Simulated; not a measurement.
# CrAuS2 (R-3m): further runs

Aim: see how the results for CrAuS2 move with the level of theory and the settings. Levels: BLYP, PBE. Tasks: relaxation of cell and atoms, single point.

All numbers are computed with an electronic-structure code; they aren't measurements. Logs are shortened: lines on timing, memory, paths and dates and some standing lists are left out, and cuts for length are marked.

## Step 1: Starting point

The structure is trigonal, space group R-3m (No. 166). The conventional cell has a = 3.541 Å, b = 3.541 Å, c = 21.324 Å, α = 90.00°, β = 90.00°, γ = 120.00°. Around Au (site symmetry -3m) lie 2 S at 2.30 Å. Around Cr (site symmetry -3m) lie 6 S at 2.40 Å. S (site symmetry 3m) has 1 Au at 2.30 Å and 3 Cr at 2.40 Å as nearest neighbours.

The cell comes from a database or a generator and needn't be the stable form of this composition.

## Step 2: Relaxation of cell and atoms, BLYP, collinear spin, ferromagnetic start

The input, input.yaml:

```yaml
crystal:
  lattice:
    - [1.77062086, 1.0222684302, 7.1080330971]
    - [-1.77062086, 1.0222684302, 7.1080330971]
    - [0.0, -2.0445368603, 7.1080330971]
  atoms:
    - { symbol: Au, position: [0.0, 0.0, 0.0] }
    - { symbol: Cr, position: [0.5, 0.5, 0.5], spin: 3.0 }
    - { symbol: S, position: [0.10768154, 0.10768154, 0.10768154] }
    - { symbol: S, position: [0.89231846, 0.89231846, 0.89231846] }
hamiltonian:
  xc: blyp
  pseudopotentials: { kind: paw }
magnetization:
  spin_polarized: true
kpoints:
  mp_grid: { grid: [9, 9, 9] }
scf:
  occupations: { method: fermi_dirac, width: 0.05 }
output:
  forces: true
  stress: true
relax:
  f_tol: 0.01
  max_steps: 40
  cell: { stress_tol: 0.05 }
```

Potentials or basis: built-in PAW.

Launch:

```sh
> dft run input.yaml --threads 2 --pin off --max-ram 5632MiB --backend cpu --events-out ev --progress --plain --runs-dir out
```

The program printed:

```text
Warning: RAYON_NUM_THREADS=2 ignored (pool sized by the plan → 2); use --threads N
basis.fft_grid_basis auto: the FFT boxes are laid along the combinations [[1, 0, -1], [0, 1, -1], [0, 0, 1]] of the cell's own vectors, 3.541, 3.541 and 7.396 Å long. The dense box has 24×24×50 points. Along the cell's own vectors, as sized, it would have 50×50×50, 4.34 times as many. Of the 12 symmetry operations that the crystal satisfies within crystal.symmetry.tolerance (time reversal apart; of a slab, those that keep its plane) the dense box along the cell's own vectors carries 12, and the one as laid loses 8 of those. basis.fft_grid_basis: typed keeps the cell's own vectors: state it where this run's energies or levels are differenced outside the engine with another run's, or held beside a run that keeps those vectors.
Engine: dft, x86_64-unknown-linux-gnu
Pseudopotentials: kind: paw
Pseudopotential: Au, paw, valence charge 19, recommended cutoff 420 eV (normal), Au.paw
Pseudopotential: Cr, paw, valence charge 14, recommended cutoff 420 eV (normal), Cr.paw
Pseudopotential: S, paw, valence charge 6, recommended cutoff 420 eV (normal), S.paw
Functional definition: BLYP
  parameter beta = 0.0042
  parameter a = 0.04918
  parameter b = 0.132
  parameter c = 0.2533
  parameter d = 0.349
  exchange = b88_x(beta = beta)
  correlation = lyp_c(a = a, b = b, c = c, d = d)
Crystal: 4 atoms, lattice volume = 77.195 Å³
Basis set: ecut = 420 eV, 1487 PW (Γ), FFT grids on a1−a3, a2−a3, a3, exchange–correlation on 48×48×100 points (8 copies of the dense FFT grid, shifted against one another)
Bands: 29, of which v1, the nominal top of the filled ones, is band 23 counted from 1 (22 counted from 0)
Symmetry: 12 space group operations
Space group: R-3m (ITA 166), of the structure as read, at distance tolerance 4.3e-5 Å
Magnetic group: BNS 166.97 (UNI 1327), of the structure as read, at distance tolerance 4.3e-5 Å
k-points: 85 of 729
Non-local potential: Au, projectors of the file, l = 0: 3, l = 1: 2, l = 2: 2, l = 3: 1
Non-local potential: Cr, projectors of the file, l = 0: 3, l = 1: 2, l = 2: 3, l = 3: 1
Non-local potential: S, projectors of the file, l = 0: 2, l = 1: 2, l = 2: 2
PAW form: soft (Blöchl's): semilocal exchange-correlation on the pseudo side does not see the compensation charge
PAW frozen core: Au, regenerated for the run's functional, and the local potential with it (the file was generated under x = pbe(κ = 0.804, μ = 0.2195149727645171), c = pbe(β = 0.06672455060314922))
PAW frozen core: Cr, regenerated for the run's functional, and the local potential with it (the file was generated under x = pbe(κ = 0.804, μ = 0.2195149727645171), c = pbe(β = 0.06672455060314922))
PAW frozen core: S, regenerated for the run's functional, and the local potential with it (the file was generated under x = pbe(κ = 0.804, μ = 0.2195149727645171), c = pbe(β = 0.06672455060314922))
PAW one-centre angular grid: Au, 590 points (default); XC on 64 Gauss nodes
PAW one-centre angular grid: Cr, 590 points (default); XC on 64 Gauss nodes
PAW one-centre angular grid: S, 110 points (default); XC on 64 Gauss nodes
Initial density: superposition of atomic densities (chi_scale 0.1, normalization cell, long waves kept (reshape's long-wave potential 0.30 eV rms))
Starting moments: Σ|m| = 3 μB on 1 of 4 sites
Initial wavefunctions: pseudopotential atomic-orbital guess
Functional: x = b88, c = lyp
SCF iter   1: F=—  HF=-18382.519871 eV  |F-HF|=—  |Δ(HF+E_count)|=         —  Δρ=9.64e-2 (↑9.64e-2 ↓8.73e-2)  dr2=8.92e1  dr2_m=6.96e-2  M=2.361 μB ∫|m|=2.874 μB  β_m=0.30  ethr=3.10e-3  ⟨swp⟩=5.8  Hψ=20861  notcnv=0
Mixer restart at iter 1: flushing history
preconditioner: auto → Kerker (q_TF=auto, 2.494 Å⁻¹)  [metal: Δε(μ)=0.002 eV  Ē_g=7.774 eV  σ=0.050 eV  W_gap=0.01  n_scr=22 (ndim 8)  ℏωp=22.8 eV  f_vac=0.000  D(μ)=6.22/eV (n_scr^D=68)]
spin=Collinear: Kerker preconditioning applied to the charge; magnetization (m = ρ↑ − ρ↓) channel mixes plain (no charge-response kernel on spin).
SCF iter   2: F=—  HF=-18377.430359 eV  |F-HF|=—  |Δ(HF+E_count)|=    5.09e0  Δρ=3.01e-2 (↑2.89e-2 ↓3.01e-2)  dr2=7.92e0  dr2_m=9.91e-2  M=2.830 μB ∫|m|=2.964 μB  β_m=0.32  ethr=3.10e-3  ⟨swp⟩=3.1  Hψ=11849  notcnv=0  defer=82
SCF iter   3: F=—  HF=-18376.709000 eV  |F-HF|=—  |Δ(HF+E_count)|=   7.21e-1  Δρ=2.02e-2 (↑1.76e-2 ↓2.02e-2)  dr2=3.44e0  dr2_m=8.79e-2  M=2.983 μB ∫|m|=3.097 μB  β_m=0.47  ethr=3.10e-3  ⟨swp⟩=2.4  Hψ=8136  notcnv=0  defer=94
[... 93 lines left out ...]
SCF iter   6: F=—  HF=-18376.261888 eV  |F-HF|=—  |Δ(HF+E_count)|=   3.44e-8  Δρ=2.54e-6 (↑2.54e-6 ↓1.76e-6)  dr2=1.29e-8  dr2_m=2.40e-10  M=3.000 μB ∫|m|=3.277 μB  β_m=0.85  ethr=1.54e-10  ⟨swp⟩=2.0  Hψ=7808  notcnv=0
SCF iter   7: F=—  HF=-18376.261888 eV  |F-HF|=—  |Δ(HF+E_count)|=   3.61e-8  Δρ=7.01e-7 (↑7.01e-7 ↓6.27e-7)  dr2=2.11e-9  dr2_m=4.69e-12  M=3.000 μB ∫|m|=3.277 μB  β_m=0.93  ethr=2.86e-11  ⟨swp⟩=2.0  Hψ=7907  notcnv=0
SCF iter   8: F=-18376.261888 eV  HF=-18376.261888 eV  |F-HF|=1.60e-10  |Δ(HF+E_count)|=   2.02e-9  Δρ=3.07e-7 (↑3.07e-7 ↓1.77e-7)  dr2=2.25e-10  dr2_m=5.81e-12  M=3.000 μB ∫|m|=3.277 μB  ethr=4.69e-12  ⟨swp⟩=1.5  Hψ=14600  notcnv=0
SCF 6 converged in 8 iterations: F = -18376.261888 eV  dr2 = 2.25e-10
relax step   6: F+E_penalty+E_count = -18376.26188774 eV  Δ(F+E_penalty+E_count) = -1.767e-6 eV  max|allowed force component| = 1.495e-3 eV/Å  Δτ_max = 0.0004 Å  P = +0.005 GPa  Ω = 83.358 Å³  energy of the carried Pulay correction = -1.513e-5 eV  (8 SCF iters, dr2 threshold 1.01e-8 eV, accepted)
iter 1 solved again at ethr=1.86e-7 eV; its pass at ethr=3.10e-3 eV (dr2=8.38e-5 eV) is discarded
SCF iter   1: F=—  HF=-18376.261906 eV  |F-HF|=—  |Δ(HF+E_count)|=         —  Δρ=1.02e-6 (↑1.02e-6 ↓7.00e-7)  dr2=1.68e-9  dr2_m=1.04e-10  M=3.000 μB ∫|m|=3.277 μB  β_m=0.65  ethr=1.86e-7  ⟨swp⟩=3.0  Hψ=32923  notcnv=0
eigensolver tolerance schedule: the retry pair's looser diagonalisation over-reported the residual by 50015.06 of it (diagonalisation noise at an unbounded share of the residual, at the tolerance the schedule requests for it); recorded, not acted on — ethr = c·dr2/N_el stays at c = 1.0e-1
preconditioner: auto → Resta (q_TF=auto, 2.462 Å⁻¹)  ε∞=9.0  [insulator: Δε(μ)=0.853 eV  Ē_g=7.727 eV  σ=0.050 eV  W_gap=1.00  n_scr=28 (ndim 8)  ℏωp=21.9 eV  f_vac=0.025  D(μ)=0.00/eV (n_scr^D=0)  ε∞_Penn≈9.0]
spin=Collinear: Resta preconditioning applied to the charge; magnetization (m = ρ↑ − ρ↓) channel mixes plain (no charge-response kernel on spin).
SCF iter   2: F=—  HF=-18376.261905 eV  |F-HF|=—  |Δ(HF+E_count)|=   1.22e-6  Δρ=4.93e-7 (↑4.93e-7 ↓3.76e-7)  dr2=4.16e-10  dr2_m=1.77e-11  M=3.000 μB ∫|m|=3.277 μB  β_m=0.65  ethr=3.72e-12  ⟨swp⟩=3.5  Hψ=11651  notcnv=0
SCF iter   3: F=—  HF=-18376.261905 eV  |F-HF|=—  |Δ(HF+E_count)|=  6.91e-11  Δρ=2.56e-7 (↑2.56e-7 ↓1.17e-7)  dr2=9.98e-11  dr2_m=7.27e-12  M=3.000 μB ∫|m|=3.277 μB  β_m=0.59  ethr=1.00e-12  ⟨swp⟩=2.0  Hψ=8371  notcnv=0
SCF iter   4: F=—  HF=-18376.261905 eV  |F-HF|=—  |Δ(HF+E_count)|=  1.20e-10  Δρ=1.12e-7 (↑1.12e-7 ↓6.92e-8)  dr2=3.97e-11  dr2_m=5.85e-13  M=3.000 μB ∫|m|=3.277 μB  β_m=0.80  ethr=1.00e-12  ⟨swp⟩=1.5  Hψ=5180  notcnv=0
SCF iter   5: F=—  HF=-18376.261905 eV  |F-HF|=—  |Δ(HF+E_count)|=  1.31e-10  Δρ=6.12e-8 (↑6.00e-8 ↓6.12e-8)  dr2=2.46e-11  dr2_m=1.87e-13  M=3.000 μB ∫|m|=3.277 μB  β_m=0.90  ethr=1.00e-12  ⟨swp⟩=1.4  Hψ=5112  notcnv=0
SCF iter   6: F=—  HF=-18376.261905 eV  |F-HF|=—  |Δ(HF+E_count)|=  1.09e-11  Δρ=1.16e-7 (↑1.16e-7 ↓3.86e-8)  dr2=1.55e-11  dr2_m=1.32e-12  M=3.000 μB ∫|m|=3.277 μB  β_m=0.84  ethr=1.00e-12  ⟨swp⟩=2.1  Hψ=6102  notcnv=0
SCF iter   7: F=-18376.261905 eV  HF=-18376.261905 eV  |F-HF|=1.09e-11  |Δ(HF+E_count)|=  1.82e-11  Δρ=4.19e-8 (↑4.19e-8 ↓2.84e-8)  dr2=5.42e-12  dr2_m=4.21e-14  M=3.000 μB ∫|m|=3.277 μB  ethr=1.00e-12  ⟨swp⟩=2.9  Hψ=14782  notcnv=0
SCF 7 converged in 7 iterations: F = -18376.261905 eV  dr2 = 5.42e-12
relax step   7: F+E_penalty+E_count = -18376.26190486 eV  Δ(F+E_penalty+E_count) = -1.712e-5 eV  max|allowed force component| = 1.496e-3 eV/Å  Δτ_max = 0.0000 Å  P = +0.005 GPa  Ω = 83.358 Å³  stress off target by 1.03e-2 GPa  SCF on the basis re-selected at this cell (its energy is not comparable with the rows above)  (7 SCF iters)
basis re-selected at this cell: Δ(F+E_penalty+E_count) = -1.712e-5 eV, ΔP = -0.000 GPa vs the last step (what re-selecting the basis moved, of the pressure what is left beyond the Pulay correction that the steps carried, after the strain that the cell walked since its last selection, with what the two solves' SCF thresholds leave and, on support functions, any second-order correction that the steps lacked; it is no measure of the basis error at this ecutwfc). This SCF's stress stands 1.03e-2 GPa from its target on what of the cell is left free (relax.cell.stress_tol is 5.00e-2 GPa) and its largest allowed force component is 1.50e-3 eV/Å (relax.f_tol is 1.00e-2 eV/Å): within both
SCF converged after 7 iterations
Magnetization: 3.0000 μB (24.0000 up, 21.0000 down)
Absolute magnetization: 3.2777 μB (∫|ρ↑−ρ↓|, with the PAW one-centre terms)
Spin contamination: 0.0546 ħ² per cell (⟨S²⟩ above its minimum at these occupations)
Per-site moments (μB) at R_I (Å): [(-0.0021820829736653585, 0.9702898914185201), (2.7311006727548524, 1.0118478851383124), (-0.042865172132961656, 0.9702898914185226), (-0.042865172132961704, 0.9702898914185201)]
Free energy (F): -18376.261905 eV
Harris-Foulkes:  -18376.261905 eV  (|F-HF|=1.09e-11)
Internal energy: -18376.261899 eV  (E = F + TS)
E sigma→0 (E₀):  -18376.261902 eV
Entropy (-TS):   -0.000006 eV (-0.001 meV/atom)
Fermi energy:    9.338417 eV
--- Per-component energies (eV) ---
  E_band       = -658.339473
  E_kinetic    = 1160.381863
  E_local      = -4873.621353  (includes V_loc(G=0)·N_el)
  E_nonlocal   = 210.298854
  E_hartree    = 2034.702162
  E_xc         = -553.467269
  E_vxc        = -614.318694  (∫ρ·V_xc dr)
  E_paw        = -12154.150763  (= ΣΔE_a)
  E_vpaw       = -610.486248  (= ΣTr[D̂ρ^β])
  E_aug_tail   = 0.001669  (compensation charges beyond the density's cutoff)
  E_ewald      = -4200.599701
  E_core_change = 0.192640  (= ΣΔE_core)
  E_smearing   = -0.000006  (= −TS)
  E_closure    = 0.000000  (closes the sum)
  Σ components = -18376.261905   (vs F -18376.261905, Δ=0.00e0)
--- Forces (eV/Å), atoms counted from 1 ---
  atom   1  Au    -0.00000000     0.00000000    -0.00000000
  atom   2  Cr    -0.00000000     0.00000000     0.00000000
  atom   3  S      0.00000000    -0.00000000    -0.00149571
  atom   4  S      0.00000000     0.00000000     0.00149571
  max |Σ_I F_I| component: 1.16e-18 eV/Å
--- Stress (GPa, compression-positive) ---
        0.010305       0.000000      -0.000000
        0.000000       0.010305      -0.000000
       -0.000000      -0.000000      -0.004509
  P = ⅓ Tr σ = 0.0054 GPa (0.054 kbar)
--- Relaxed structure (5 steps of the walk, 5 accepted, 2 SCFs on fresh bases) ---
  F+E_penalty+E_count = -18376.26190486 eV   max|allowed force component| = 1.496e-3 eV/Å   (the final SCF, on the basis selected at the relaxed cell)
  cell:  # Å, volume = 83.3580 Å³
    - [1.827368223766784, 1.0550315359172178, 7.206170447289269]
    - [-1.827368223766784, 1.0550315359172178, 7.206170447289269]
    - [3.9234963841177946e-33, -2.110063071783746, 7.2061704472966905]
  atoms:
    - { symbol: Au, position: [1.271099611726495e-21, 1.2710996117270644e-21, 1.271099609273989e-21] }
    - { symbol: Cr, position: [0.5, 0.5, 0.5000000000000001] }
    - { symbol: S, position: [0.10880573048682095, 0.10880573048682095, 0.10880573048682096] }
    - { symbol: S, position: [0.8911942695131793, 0.8911942695131793, 0.8911942695131794] }
```

Run time: 2 min. Hardware: 2 threads of Intel Xeon Platinum 8259CL at 2.50GHz (Skylake/Cascade Lake), shared host; peak memory 0.68 GiB.

Results:

```yaml
Free_energy: -18376.2619 eV
Relaxed_volume: 20.84 Å³/atom
Relaxed_cell: a = 7.509 Å, b = 7.509 Å, c = 7.509 Å, α = 28.17°, β = 28.17°, γ = 28.17°
Space_group_after_relaxing_to_0.05_Å: R-3m (No. 166)
Energy_gained_by_relaxing: 27.3 meV/atom
Ionic_steps: 7
Pressure_after_relaxing: 0.0 GPa
Band_gap_on_the_k_mesh: 0.85 eV
Net_moment: 3.00 μB per cell
Absolute_moment: 3.28 μB per cell
Site_moments: Au -0.00; Cr +2.73; S -0.04 μB
```

The path:
```
step  energy change (eV)  largest force (eV/Å)  volume (Å³)
   1              0.0000                0.2832        77.20
   2             -0.1001                0.1827        82.38
   3             -0.1067                0.0502        83.26
   4             -0.1070                0.0004        83.28
   5             -0.1092                0.0000        83.28
   6             -0.1092                0.0015        83.36
   7             -0.1092                0.0015        83.36
```

Final structure:
```
Au Cr S
1.0
     1.82737    1.05503    7.20617
    -1.82737    1.05503    7.20617
     0.00000   -2.11006    7.20617
Au Cr S
1 1 2
Direct
  0.00000 0.00000 0.00000
  0.50000 0.50000 0.50000
  0.10881 0.10881 0.10881
  0.89119 0.89119 0.89119
```

Caveat: odd divisions of the mesh miss points on the zone boundary, where band edges often lie, so the gap on the mesh can be too wide; the plane-wave basis is chosen anew once the cell has moved, so the energies of steps on either side of that aren't comparable; spin-orbit coupling is left out, which moves the levels of the heavy elements; a cell with one magnetic atom can't hold antiferromagnetic order, which such compounds often take; the PAW data sets come from PBE, with cores solved anew for the run's functional, which leaves a small shift of forces and pressure. BLYP gaps usually lie below the measured ones, often by a third to a half.

## Step 3: Single point, PBE, collinear spin, ferromagnetic start

Edit input.yaml of step 2 so:

```diff
@@ -11,3 +11,3 @@
 hamiltonian:
-  xc: blyp
+  xc: pbe
   pseudopotentials: { kind: paw }
@@ -18,3 +18,3 @@
 scf:
-  occupations: { method: fermi_dirac, width: 0.05 }
+  occupations: { method: gaussian, width: 0.012 }
 output:
@@ -22,5 +22,2 @@
   stress: true
-relax:
-  f_tol: 0.01
-  max_steps: 40
-  cell: { stress_tol: 0.05 }
+  eigenvalues: true
```

Potentials or basis: built-in PAW.

Launch:

```sh
> dft run input.yaml --threads 2 --pin off --max-ram 5632MiB --backend cpu --events-out ev --progress --plain --runs-dir out
```

The program printed:

```text
Warning: RAYON_NUM_THREADS=2 ignored (pool sized by the plan → 2); use --threads N
basis.fft_grid_basis auto: the FFT boxes are laid along the combinations [[1, 0, -1], [0, 1, -1], [0, 0, 1]] of the cell's own vectors, 3.541, 3.541 and 7.396 Å long. The dense box has 24×24×50 points. Along the cell's own vectors, as sized, it would have 50×50×50, 4.34 times as many. Of the 12 symmetry operations that the crystal satisfies within crystal.symmetry.tolerance (time reversal apart; of a slab, those that keep its plane) the dense box along the cell's own vectors carries 12, and the one as laid loses 8 of those. basis.fft_grid_basis: typed keeps the cell's own vectors: state it where this run's energies or levels are differenced outside the engine with another run's, or held beside a run that keeps those vectors.
[... 82 lines left out ...]
       -0.000000       0.000000       1.662333
  P = ⅓ Tr σ = 0.7752 GPa (7.752 kbar)
--- Band table (eV; the first three rows and the last of 170) ---
  k-point 0 ↑: bands = ["-94.8316", "-62.8523", "-46.6300", "-46.1122", "-46.1122", "-34.2127", "-34.1944", "-34.1944", "-4.5261", "-2.8118", "2.4368", "5.5939", "5.6797", "5.6797", "6.8924", "6.8924", "7.0236", "7.0236", "7.7652", "8.2982", "8.5206", "8.5206", "9.0710", "9.0710", "12.5299", "12.5299", "12.7844", "14.8924", "17.2523"]
  k-point 1 ↑: bands = ["-94.8316", "-62.8521", "-46.6299", "-46.1134", "-46.1125", "-34.2123", "-34.1973", "-34.1951", "-4.4089", "-2.7833", "2.5432", "5.4152", "5.7032", "5.7345", "6.8475", "6.8827", "6.9693", "7.0424", "7.9166", "8.0234", "8.1622", "8.4082", "9.1014", "9.3666", "12.0144", "12.3539", "12.9332", "15.6034", "17.3778"]
  k-point 2 ↑: bands = ["-94.8315", "-62.8516", "-46.6296", "-46.1167", "-46.1134", "-34.2112", "-34.2047", "-34.1969", "-4.0847", "-2.7174", "2.8228", "4.9192", "5.7593", "5.9989", "6.4525", "6.7403", "6.9883", "7.2050", "7.2275", "7.8154", "8.1257", "8.5634", "9.1528", "9.5697", "11.4731", "12.0476", "13.1085", "15.8962", "17.0949"]
  k-point 84 ↓: bands = ["-94.8357", "-59.9296", "-46.6354", "-46.1181", "-46.1172", "-31.3790", "-31.3001", "-31.2974", "-4.0855", "-3.2841", "4.5489", "4.8365", "5.7778", "6.1180", "6.2451", "6.7971", "6.8071", "6.9512", "6.9990", "9.1276", "9.4724", "11.2128", "11.4876", "12.0027", "12.7929", "13.0563", "13.7281", "16.5476", "17.0364"]
```

It took 23 s on 2 threads of Intel Xeon Platinum 8259CL at 2.50GHz (Skylake/Cascade Lake), shared host; peak memory 0.63 GiB.

What came out:

```
Free energy            : -18333.2934 eV
Pressure               : 0.8 GPa
Largest force          : 0.253 eV/Å
Band gap on the k mesh : 0.64 eV, indirect (least direct gap 1.21 eV)
Net moment             : 3.00 μB per cell
Absolute moment        : 3.26 μB per cell
Site moments           : Au -0.00; Cr +2.66; S -0.04 μB
```

Forces in eV/Å, atoms in the order of the input:
```
Au   0.000  0.000  0.000
Cr   0.000  0.000  0.000
S    0.000  0.000  0.253
S    0.000  0.000 -0.253
```

Stress tensor (GPa, compression positive):
```
0.33 0.00 0.00
0.00 0.33 0.00
0.00 0.00 1.66
```

Caveat: odd divisions of the mesh miss points on the zone boundary, where band edges often lie, so the gap on the mesh can be too wide; spin-orbit coupling is left out, which moves the levels of the heavy elements; a cell with one magnetic atom can't hold antiferromagnetic order, which such compounds often take.
